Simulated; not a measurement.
# AlC2N: what a guessed cell relaxes into, part 3 of 3

Aim: relax a trial structure of AlC2N and see where it ends.

DFT PBE, scalar-relativistic, plane waves, PAW. The steps go on from the part before.

**6. Final relaxation**

The end of the coarse run is made exact in the group found at a tolerance of 0.06 Å and reduced to its primitive cell.

input.yaml

```yaml
crystal:
  lattice:
    - [1.4801795802, 0.8545820791, 4.9909052351]
    - [-1.4801795802, 0.8545820791, 4.9909052351]
    - [0.0, -1.7091641581, 4.9909052351]
  atoms:
    - { symbol: Al, position: [0.5018236665, 0.5018236665, 0.5018236665] }
    - { symbol: C, position: [0.8943468792, 0.8943468792, 0.8943468792] }
    - { symbol: C, position: [0.3669130996, 0.3669130996, 0.3669130996] }
    - { symbol: "N", position: [0.9869163247, 0.9869163247, 0.9869163247] }
basis:
  ecutwfc: 420
kpoints:
  mp_grid: { grid: [18, 18, 18] }
hamiltonian:
  xc: pbe
scf:
  occupations: { method: gaussian, width: 0.1 }
output:
  forces: true
  stress: true
  eigenvalues: true
  write_density: true
  write_potential: true
  elf: true
  volumetric_format: npy
relax:
  adjacent_minimum: "off"
  f_tol: 0.01
  max_steps: 80
  cell: { stress_tol: 0.05 }
```

The run is started by

```console
> dft run input.yaml --threads 1 --pin off --max-ram 2560MiB --backend cpu --events-out ev --progress --plain --runs-dir out
```

Log:

```text
Warning: RAYON_NUM_THREADS=1 ignored (pool sized by the plan → 1); use --threads N
basis.fft_grid_basis auto: the FFT boxes are laid along the combinations [[1, -1, 0], [0, 1, 0], [0, -1, 1]] of the cell's own vectors, 2.960, 5.275 and 2.960 Å long. The dense box has 20×36×20 points. Along the cell's own vectors, as sized, it would have 36×36×36, 3.24 times as many. Of the 6 symmetry operations that the crystal satisfies within crystal.symmetry.tolerance (time reversal apart; of a slab, those that keep its plane) the dense box along the cell's own vectors carries 6, and the one as laid loses 4 of those. basis.fft_grid_basis: typed keeps the cell's own vectors: state it where this run's energies or levels are differenced outside the engine with another run's, or held beside a run that keeps those vectors. Those combinations have planes normal to reciprocal vector 3, as the cell's own vectors have. Each planar average written beside output.write_density, output.write_potential has a row for each plane of the box: 20. The volumetric files lie along those combinations, not along the cell's own vectors: a cube or XSF file states them, and fields.json those of NumPy files.
Engine: dft, x86_64-unknown-linux-gnu
Pseudopotentials: kind: paw
Pseudopotential: Al, paw, valence charge 3, recommended cutoff 420 eV (normal), Al.paw
Pseudopotential: C, paw, valence charge 4, recommended cutoff 420 eV (normal), C.paw
Pseudopotential: N, paw, valence charge 5, recommended cutoff 420 eV (normal), N.paw
Functional definition: PBE
  parameter kappa = 0.804
  parameter beta = 0.06672455060314922
  exchange = pbe_x(kappa = kappa, mu = beta*pi^2/3)
  correlation = pbe_c(beta = beta)
Crystal: 4 atoms, lattice volume = 37.879 Å³
Basis set: ecut = 420 eV, 713 PW (Γ), FFT grids on a1−a2, a2, −a2+a3, exchange–correlation on 40×72×40 points (8 copies of the dense FFT grid, shifted against one another)
Bands: 12, of which v1, the nominal top of the filled ones, is band 8 counted from 1 (7 counted from 0)
Symmetry: 6 space group operations
Space group: R3m (ITA 160), of the structure as read, at distance tolerance 3.4e-5 Å
k-points: 580 of 5832 (time reversal used)
Non-local potential: Al, projectors of the file, l = 0: 2, l = 1: 2, l = 2: 1
Non-local potential: C, projectors of the file, l = 0: 2, l = 1: 2, l = 2: 1
Non-local potential: N, projectors of the file, l = 0: 2, l = 1: 2, l = 2: 1
PAW form: soft (Blöchl's): semilocal exchange-correlation on the pseudo side does not see the compensation charge
PAW one-centre angular grid: Al, 110 points (default); XC on 64 Gauss nodes
PAW one-centre angular grid: C, 110 points (default); XC on 64 Gauss nodes
PAW one-centre angular grid: N, 110 points (default); XC on 64 Gauss nodes
Initial density: superposition of atomic densities (neutral atoms: chi_scale 0, normalization atom), corrected by the library's trained network
Initial wavefunctions: pseudopotential atomic-orbital guess
Functional: x = pbe(κ = 0.804, μ = 0.2195149727645171), c = pbe(β = 0.06672455060314922)
SCF iter   1: F=—  HF=-1418.062601 eV  |F-HF|=—  |Δ(HF+E_count)|=         —  Δρ=1.52e-2  dr2=1.03e-1  ethr=1.77e-3  ⟨swp⟩=5.3  Hψ=39719  notcnv=0
preconditioner: auto → none  [metal: Δε(μ)=0.002 eV  Ē_g=11.144 eV  σ=0.100 eV  W_gap=0.01  n_scr=2 (ndim 8)  ℏωp=24.1 eV  f_vac=0.000  D(μ)=1.19/eV (n_scr^D=2)  sad-step TF]
SCF iter   2: F=—  HF=-1418.048660 eV  |F-HF|=—  |Δ(HF+E_count)|=   1.39e-2  Δρ=8.12e-3  dr2=3.93e-2  ethr=6.42e-4  ⟨swp⟩=1.0  Hψ=11600  notcnv=0
SCF iter   3: F=—  HF=-1418.040830 eV  |F-HF|=—  |Δ(HF+E_count)|=   7.83e-3  Δρ=1.36e-3  dr2=8.75e-4  ethr=2.46e-4  ⟨swp⟩=2.4  Hψ=10157  notcnv=0
SCF iter   4: F=—  HF=-1418.040631 eV  |F-HF|=—  |Δ(HF+E_count)|=   1.99e-4  Δρ=4.04e-4  dr2=1.03e-4  ethr=5.47e-6  ⟨swp⟩=2.1  Hψ=10769  notcnv=0
SCF iter   5: F=—  HF=-1418.040617 eV  |F-HF|=—  |Δ(HF+E_count)|=   1.38e-5  Δρ=1.15e-4  dr2=7.83e-6  ethr=6.46e-7  ⟨swp⟩=2.2  Hψ=10370  notcnv=0
SCF iter   6: F=—  HF=-1418.040470 eV  |F-HF|=—  |Δ(HF+E_count)|=   1.47e-4  Δρ=2.61e-5  dr2=1.93e-7  ethr=4.89e-8  ⟨swp⟩=2.1  Hψ=10733  notcnv=0
SCF iter   7: F=-1418.040470 eV  HF=-1418.040470 eV  |F-HF|=2.15e-9  |Δ(HF+E_count)|=   1.32e-7  Δρ=5.50e-6  dr2=1.04e-8  ethr=6.25e-10  ⟨swp⟩=8.8  Hψ=44602  notcnv=0
SCF 1 converged in 7 iterations: F = -1418.040470 eV  dr2 = 1.04e-8
relax step   1: F+E_penalty+E_count = -1418.04047047 eV  Δ(F+E_penalty+E_count) = +0.000e0 eV  max|allowed force component| = 1.166e-1 eV/Å  Δτ_max = 0.0000 Å  P = +0.137 GPa  Ω = 37.879 Å³  (7 SCF iters, dr2 threshold 1.00e-7 eV, accepted)
Crystal: 4 atoms, lattice volume = 37.946 Å³
Initial density: handed on by an earlier stage of this run
Initial wavefunctions: those handed on with the density
iter 1 solved again at ethr=6.71e-7 eV; its pass at ethr=3.10e-3 eV (dr2=1.07e-4 eV) is discarded
SCF iter   1: F=—  HF=-1418.041041 eV  |F-HF|=—  |Δ(HF+E_count)|=         —  Δρ=5.63e-4  dr2=1.12e-4  ethr=6.71e-7  ⟨swp⟩=2.1  Hψ=51820  notcnv=0
preconditioner: auto → none  [metal: Δε(μ)=0.002 eV  Ē_g=11.096 eV  σ=0.100 eV  W_gap=0.01  n_scr=2 (ndim 8)  ℏωp=24.1 eV  f_vac=0.000  D(μ)=1.25/eV (n_scr^D=2)]
SCF iter   2: F=—  HF=-1418.040881 eV  |F-HF|=—  |Δ(HF+E_count)|=   1.60e-4  Δρ=2.05e-4  dr2=6.87e-6  ethr=6.71e-7  ⟨swp⟩=2.4  Hψ=9057  notcnv=0
SCF iter   3: F=—  HF=-1418.040881 eV  |F-HF|=—  |Δ(HF+E_count)|=   2.46e-7  Δρ=9.32e-5  dr2=1.40e-6  ethr=4.29e-8  ⟨swp⟩=2.3  Hψ=11011  notcnv=0
iter 4 did not close the SCF: its close was put off for the readings that it lacked (scf_convergence_deferred on its scf_iter line)
SCF iter   4: F=-1418.040881 eV  HF=-1418.040882 eV  |F-HF|=7.02e-8  |Δ(HF+E_count)|=   3.38e-7  Δρ=1.83e-5  dr2=1.29e-7  ethr=8.73e-9  ⟨swp⟩=2.6  Hψ=11153  notcnv=0
iter 5 did not close the SCF: its close was put off for the readings that it lacked (scf_convergence_deferred on its scf_iter line)
SCF iter   5: F=-1418.040882 eV  HF=-1418.040882 eV  |F-HF|=7.96e-10  |Δ(HF+E_count)|=   1.22e-8  Δρ=3.45e-6  dr2=1.89e-9  ethr=8.05e-10  ⟨swp⟩=2.5  Hψ=10776  notcnv=0
SCF iter   6: F=-1418.040882 eV  HF=-1418.040882 eV  |F-HF|=4.09e-12  |Δ(HF+E_count)|=   1.13e-9  Δρ=3.99e-7  dr2=3.15e-11  ethr=1.18e-11  ⟨swp⟩=4.9  Hψ=36229  notcnv=0
SCF 2 converged in 6 iterations: F = -1418.040882 eV  dr2 = 3.15e-11
relax step   2: F+E_penalty+E_count = -1418.04088151 eV  Δ(F+E_penalty+E_count) = -4.110e-4 eV  max|allowed force component| = 8.060e-2 eV/Å  Δτ_max = 0.0031 Å  P = +0.215 GPa  Ω = 37.946 Å³  energy of the carried Pulay correction = -2.164e-4 eV  (6 SCF iters, dr2 threshold 4.00e-7 eV, accepted)
Crystal: 4 atoms, lattice volume = 38.030 Å³
iter 1 solved again at ethr=2.41e-6 eV; its pass at ethr=3.10e-3 eV (dr2=3.86e-4 eV) is discarded
SCF iter   1: F=—  HF=-1418.041102 eV  |F-HF|=—  |Δ(HF+E_count)|=         —  Δρ=7.35e-4  dr2=3.86e-4  ethr=2.41e-6  ⟨swp⟩=1.0  Hψ=46872  notcnv=0
preconditioner: auto → none  [metal: Δε(μ)=0.004 eV  Ē_g=11.080 eV  σ=0.100 eV  W_gap=0.03  n_scr=2 (ndim 8)  ℏωp=24.1 eV  f_vac=0.000  D(μ)=1.25/eV (n_scr^D=2)]
SCF iter   2: F=—  HF=-1418.040897 eV  |F-HF|=—  |Δ(HF+E_count)|=   2.06e-4  Δρ=2.28e-4  dr2=1.09e-5  ethr=2.41e-6  ⟨swp⟩=1.0  Hψ=7008  notcnv=0
SCF iter   3: F=—  HF=-1418.040895 eV  |F-HF|=—  |Δ(HF+E_count)|=   1.76e-6  Δρ=7.79e-5  dr2=1.44e-6  ethr=6.79e-8  ⟨swp⟩=2.7  Hψ=11583  notcnv=0
iter 4 did not close the SCF: its close was put off for the readings that it lacked (scf_convergence_deferred on its scf_iter line)
SCF iter   4: F=-1418.040895 eV  HF=-1418.040895 eV  |F-HF|=1.65e-8  |Δ(HF+E_count)|=   1.40e-7  Δρ=1.53e-5  dr2=6.77e-8  ethr=9.00e-9  ⟨swp⟩=2.1  Hψ=11245  notcnv=0
iter 5 did not close the SCF: its close was put off for the readings that it lacked (scf_convergence_deferred on its scf_iter line)
SCF iter   5: F=-1418.040895 eV  HF=-1418.040895 eV  |F-HF|=3.48e-9  |Δ(HF+E_count)|=   9.72e-9  Δρ=4.25e-6  dr2=7.09e-9  ethr=4.23e-10  ⟨swp⟩=2.6  Hψ=10608  notcnv=0
SCF iter   6: F=-1418.040895 eV  HF=-1418.040895 eV  |F-HF|=4.41e-11  |Δ(HF+E_count)|=  1.24e-10  Δρ=1.05e-6  dr2=3.60e-10  ethr=4.43e-11  ⟨swp⟩=5.0  Hψ=37487  notcnv=0
SCF 3 converged in 6 iterations: F = -1418.040895 eV  dr2 = 3.60e-10
relax step   3: F+E_penalty+E_count = -1418.04089499 eV  Δ(F+E_penalty+E_count) = -1.348e-5 eV  max|allowed force component| = 1.551e-2 eV/Å  Δτ_max = 0.0023 Å  P = +0.040 GPa  Ω = 38.030 Å³  energy of the carried Pulay correction = -4.847e-4 eV  (6 SCF iters, dr2 threshold 4.00e-7 eV, accepted)
Crystal: 4 atoms, lattice volume = 38.047 Å³
iter 1 solved again at ethr=1.24e-7 eV; its pass at ethr=3.10e-3 eV (dr2=1.99e-5 eV) is discarded
SCF iter   1: F=—  HF=-1418.040992 eV  |F-HF|=—  |Δ(HF+E_count)|=         —  Δρ=1.70e-4  dr2=1.98e-5  ethr=1.24e-7  ⟨swp⟩=1.0  Hψ=46888  notcnv=0
preconditioner: auto → none  [metal: Δε(μ)=0.003 eV  Ē_g=11.078 eV  σ=0.100 eV  W_gap=0.02  n_scr=2 (ndim 8)  ℏωp=24.1 eV  f_vac=0.000  D(μ)=1.24/eV (n_scr^D=2)]
SCF iter   2: F=—  HF=-1418.040851 eV  |F-HF|=—  |Δ(HF+E_count)|=   1.41e-4  Δρ=5.60e-5  dr2=6.22e-7  ethr=1.24e-7  ⟨swp⟩=1.1  Hψ=7108  notcnv=0
SCF iter   3: F=—  HF=-1418.040851 eV  |F-HF|=—  |Δ(HF+E_count)|=   1.55e-7  Δρ=1.91e-5  dr2=8.01e-8  ethr=3.89e-9  ⟨swp⟩=2.8  Hψ=11676  notcnv=0
iter 4 did not close the SCF: its close was put off for the readings that it lacked (scf_convergence_deferred on its scf_iter line)
SCF iter   4: F=-1418.040851 eV  HF=-1418.040851 eV  |F-HF|=8.08e-10  |Δ(HF+E_count)|=   6.54e-9  Δρ=3.45e-6  dr2=3.36e-9  ethr=5.00e-10  ⟨swp⟩=2.1  Hψ=11346  notcnv=0
iter 5 did not close the SCF: its close was put off for the readings that it lacked (scf_convergence_deferred on its scf_iter line)
SCF iter   5: F=-1418.040851 eV  HF=-1418.040851 eV  |F-HF|=1.84e-10  |Δ(HF+E_count)|=  5.00e-10  Δρ=9.77e-7  dr2=3.78e-10  ethr=2.10e-11  ⟨swp⟩=2.7  Hψ=10723  notcnv=0
SCF iter   6: F=-1418.040851 eV  HF=-1418.040851 eV  |F-HF|=5.46e-12  |Δ(HF+E_count)|=  2.50e-12  Δρ=2.50e-7  dr2=2.29e-11  ethr=2.36e-12  ⟨swp⟩=4.4  Hψ=33735  notcnv=0
SCF 4 converged in 6 iterations: F = -1418.040851 eV  dr2 = 2.29e-11
relax step   4: F+E_penalty+E_count = -1418.04085084 eV  Δ(F+E_penalty+E_count) = +4.415e-5 eV  max|allowed force component| = 2.464e-4 eV/Å  Δτ_max = 0.0006 Å  P = -0.001 GPa  Ω = 38.047 Å³  energy of the carried Pulay correction = -5.399e-4 eV  (6 SCF iters, accepted)
Initial wavefunctions: pseudopotential atomic-orbital guess (no wavefunctions were taken with the density)
iter 1 solved again at ethr=5.93e-8 eV; its pass at ethr=3.10e-3 eV (dr2=9.48e-6 eV) is discarded
SCF iter   1: F=—  HF=-1418.041600 eV  |F-HF|=—  |Δ(HF+E_count)|=         —  Δρ=3.29e-5  dr2=6.80e-8  ethr=5.93e-8  ⟨swp⟩=3.5  Hψ=60012  notcnv=0
preconditioner: auto → none  [metal: Δε(μ)=0.004 eV  Ē_g=11.079 eV  σ=0.100 eV  W_gap=0.02  n_scr=2 (ndim 8)  ℏωp=24.1 eV  f_vac=0.000  D(μ)=1.24/eV (n_scr^D=2)]
SCF iter   2: F=—  HF=-1418.041463 eV  |F-HF|=—  |Δ(HF+E_count)|=   1.37e-4  Δρ=1.62e-5  dr2=1.77e-8  ethr=4.25e-10  ⟨swp⟩=2.6  Hψ=12420  notcnv=0
SCF iter   3: F=—  HF=-1418.041463 eV  |F-HF|=—  |Δ(HF+E_count)|=   6.14e-8  Δρ=6.61e-6  dr2=2.32e-9  ethr=1.11e-10  ⟨swp⟩=2.8  Hψ=11609  notcnv=0
SCF iter   4: F=—  HF=-1418.041463 eV  |F-HF|=—  |Δ(HF+E_count)|=   1.29e-8  Δρ=9.16e-7  dr2=3.09e-10  ethr=1.45e-11  ⟨swp⟩=2.0  Hψ=11613  notcnv=0
iter 5 did not close the SCF: its close was put off for the readings that it lacked (scf_convergence_deferred on its scf_iter line)
SCF iter   5: F=-1418.041463 eV  HF=-1418.041463 eV  |F-HF|=5.46e-12  |Δ(HF+E_count)|=  1.00e-11  Δρ=2.48e-7  dr2=2.12e-11  ethr=1.93e-12  ⟨swp⟩=2.0  Hψ=10192  notcnv=0
SCF iter   6: F=-1418.041463 eV  HF=-1418.041463 eV  |F-HF|=4.55e-13  |Δ(HF+E_count)|=  3.18e-12  Δρ=6.54e-8  dr2=1.35e-12  ethr=1.00e-12  ⟨swp⟩=4.1  Hψ=29607  notcnv=0
SCF 5 converged in 6 iterations: F = -1418.041463 eV  dr2 = 1.35e-12
relax step   5: F+E_penalty+E_count = -1418.04146297 eV  Δ(F+E_penalty+E_count) = -6.121e-4 eV  max|allowed force component| = 3.022e-4 eV/Å  Δτ_max = 0.0000 Å  P = +0.022 GPa  Ω = 38.047 Å³  stress off target by 4.88e-2 GPa  SCF on the basis re-selected at this cell (its energy is not comparable with the rows above)  (6 SCF iters)
basis re-selected at this cell: Δ(F+E_penalty+E_count) = -6.121e-4 eV, ΔP = +0.022 GPa vs the last step (what re-selecting the basis moved, of the pressure what is left beyond the Pulay correction that the steps carried, after the strain that the cell walked since its last selection, with what the two solves' SCF thresholds leave and, on support functions, any second-order correction that the steps lacked; it is no measure of the basis error at this ecutwfc). This SCF's stress stands 4.88e-2 GPa from its target on what of the cell is left free (relax.cell.stress_tol is 5.00e-2 GPa) and its largest allowed force component is 3.02e-4 eV/Å (relax.f_tol is 1.00e-2 eV/Å): within both
SCF converged after 6 iterations
Free energy (F): -1418.041463 eV
Harris-Foulkes:  -1418.041463 eV  (|F-HF|=4.55e-13)
Internal energy: -1418.035249 eV  (E = F + TS)
E sigma→0 (E₀):  -1418.038356 eV
Entropy (-TS):   -0.006214 eV (-1.553 meV/atom)
Fermi energy:    9.060962 eV
--- Per-component energies (eV) ---
  E_band       = 13.953418
  E_kinetic    = 324.427489
  E_local      = -461.695028  (includes V_loc(G=0)·N_el)
  E_nonlocal   = 111.125869
  E_hartree    = 147.651187
  E_xc         = -193.671325
  E_vxc        = -221.360901  (∫ρ·V_xc dr)
  E_paw        = -791.457528  (= ΣΔE_a)
  E_vpaw       = -33.846469  (= ΣTr[D̂ρ^β])
  E_aug_tail   = 0.000092  (compensation charges beyond the density's cutoff)
  E_ewald      = -554.416004
  E_smearing   = -0.006214  (= −TS)
  E_closure    = 0.000000  (closes the sum)
  Σ components = -1418.041463   (vs F -1418.041463, Δ=0.00e0)
--- Forces (eV/Å), atoms counted from 1 ---
  atom   1  Al    -0.00000000    -0.00000000    -0.00005257
  atom   2  C      0.00000000     0.00000000     0.00024064
  atom   3  C     -0.00000000     0.00000000     0.00010378
  atom   4  N      0.00000000    -0.00000000    -0.00030568
  max |Σ_I F_I| component: 1.38e-5 eV/Å
--- Stress (GPa, compression-positive) ---
        0.048759       0.000000      -0.000000
        0.000000       0.048759      -0.000000
       -0.000000      -0.000000      -0.032875
  P = ⅓ Tr σ = 0.0215 GPa (0.215 kbar)
--- Band table (eV; the first three rows and the last of 580) ---
  k-point 0: bands = ["-11.2677", "-4.0730", "-2.1480", "3.9961", "3.9961", "5.5367", "7.5880", "9.4120", "9.4120", "11.6901", "11.6901", "13.4369"]
  k-point 1: bands = ["-11.2295", "-4.0423", "-2.1017", "3.7201", "3.9409", "5.4909", "7.7779", "9.3178", "9.3636", "11.5914", "11.7561", "13.4429"]
  k-point 2: bands = ["-11.1167", "-3.9520", "-1.9693", "3.0716", "3.7878", "5.3498", "8.0251", "9.1847", "9.2244", "11.3998", "11.9463", "13.4501"]
  k-point 579: bands = ["-11.1883", "-5.2094", "0.3260", "3.2075", "3.9972", "3.9972", "8.2816", "9.2265", "9.2265", "12.0238", "12.0238", "12.8964"]
--- Relaxed structure (4 steps of the walk, 4 accepted, 1 SCFs on fresh bases) ---
  F+E_penalty+E_count = -1418.04146297 eV   max|allowed force component| = 3.022e-4 eV/Å   (the final SCF, on the basis selected at the relaxed cell)
  cell:  # Å, volume = 38.0472 Å³
    - [1.4845865662850077, 0.8571264536965926, 4.983347681253666]
    - [-1.4845865662850077, 0.8571264536965926, 4.983347681253666]
    - [-1.8819664518286103e-34, -1.714252907343261, 4.983347681262252]
  atoms:
    - { symbol: Al, position: [0.5022140336857479, 0.5022140336857479, 0.5022140336857479] }
    - { symbol: C, position: [0.8941868085203837, 0.8941868085203837, 0.8941868085203836] }
    - { symbol: C, position: [0.3668852676882063, 0.3668852676882063, 0.36688526768820623] }
    - { symbol: N, position: [0.9867138601056625, 0.9867138601056625, 0.9867138601056624] }
```

Run time: 5.4 min. Hardware: 1 thread of Intel Xeon Platinum 8259CL at 2.50GHz (Skylake/Cascade Lake), shared host; peak memory 0.7 GiB.

The steps of the relaxation:

| step | energy from step 1 (eV/cell) | largest force component (eV/Å) | pressure (GPa) | volume (Å³) |
| --- | --- | --- | --- | --- |
| 1 | 0.0000 | 0.1166 | 0.14 | 37.88 |
| 2 | -0.0004 | 0.0806 | 0.21 | 37.95 |
| 3 | -0.0004 | 0.0155 | 0.04 | 38.03 |
| 4 | -0.0004 | 0.0002 | 0.00 | 38.05 |
| 5 | -0.0010 | 0.0003 | 0.02 | 38.05 |

Step 1 is the start. Step 5 repeats the geometry before it on a plane-wave basis chosen anew for that cell, so its energy need not be comparable with the rows above.

Lengths and angles in the start's conventional setting:

|  | before | after | change |
| --- | --- | --- | --- |
| a (Å) | 2.960 | 2.969 | +0.3 % |
| b (Å) | 2.960 | 2.969 | +0.3 % |
| c (Å) | 14.973 | 14.950 | -0.2 % |
| volume (Å³/atom) | 9.47 | 9.51 | +0.4 % |
| shortest distance (Å) | 1.386 | 1.383 | -0.2 % |
| space group (0.01 Å) | R3m | R3m | same |

Forces and stress were held to the start's 6 operations: a distortion of lower symmetry was not tested.

The maps below are laid out on this run's own conventional cell (a, b, c = 2.969, 2.969, 14.950 Å).

Density in a lattice plane of the grid's cell (edges 2.97 and 14.95 Å, at 0.000 of the third edge), which holds Al and C and N.

Values in e/Å³, 12 rows by 6 columns:
```
1.78 1.14 0.32 0.13 0.32 1.14
0.49 0.42 0.27 0.17 0.27 0.42
0.05 0.07 0.16 0.24 0.16 0.07
0.05 0.11 0.44 0.81 0.44 0.11
0.12 0.17 0.31 0.41 0.31 0.17
0.07 0.11 0.26 0.26 0.26 0.11
1.11 0.61 0.17 0.07 0.17 0.61
1.22 0.78 0.44 0.44 0.44 0.78
0.06 0.12 0.31 0.48 0.30 0.12
0.10 0.15 0.26 0.33 0.26 0.15
0.07 0.09 0.17 0.23 0.17 0.09
3.65 1.95 0.45 0.28 0.45 1.95
```
Columns run along the first of these edges and rows up along the second, over one cell in 6 and 12 even steps from the bottom left corner. Atoms in the plane (fractional): Al at (0.00, 0.50), C at (1.00, 0.89), C at (0.00, 0.37), N at (0.00, 0.99).

ELF in the same plane.

Values, 12 rows by 6 columns:
```
0.33 0.60 0.47 0.11 0.47 0.60
0.59 0.69 0.58 0.18 0.59 0.69
0.03 0.09 0.37 0.57 0.38 0.09
0.01 0.09 0.50 0.75 0.50 0.09
0.12 0.27 0.48 0.51 0.48 0.27
0.10 0.04 0.59 0.61 0.59 0.03
0.97 0.91 0.38 0.05 0.39 0.91
0.67 0.72 0.52 0.57 0.52 0.72
0.02 0.10 0.48 0.66 0.48 0.10
0.13 0.29 0.60 0.68 0.59 0.29
0.03 0.07 0.37 0.64 0.37 0.07
0.28 0.77 0.53 0.38 0.53 0.78
```
Columns run along the first of these edges and rows up along the second, over one cell in 6 and 12 even steps from the bottom left corner. Atoms in the plane (fractional): Al at (0.00, 0.50), C at (1.00, 0.89), C at (0.00, 0.37), N at (0.00, 0.99).

Both are smooth fields of the valence electrons: close to the nuclei they are not physical.

The highest ELF values outside the cores: 0.98 on the C–Al line, 0.8 Å from C; 0.90 on the N–C line, 0.6 Å from N.

**7. What came out**

The summary covers parts 1 to 3. Changes of volume or cell count from the first structure of part 1.

| quantity | value |
| --- | --- |
| symmetry at the end (tolerance 0.05 Å) | space group R3m (No. 160) |
| conventional cell | a = 2.969 Å, b = 2.969 Å, c = 14.950 Å, α = 90.00°, β = 90.00°, γ = 120.00° |
| volume | 9.51 Å³/atom |
| energy over the elements (uncorrected; H, N, O, F and Cl as molecules) | +1.34 eV/atom |
| gap on the mesh | none (metal) |

**Reading.** The space group R3m (No. 160) is kept, and the volume per atom shrinks by 35.5 % from the first guess. With a positive formation energy it can't be a ground state. No finished test with a distortion of lower symmetry is shown, so the end may be a saddle point. A spin-polarised run here lost its starting moments, which speaks against magnetism, though one start doesn't rule it out. Other magnetic orders were not searched.
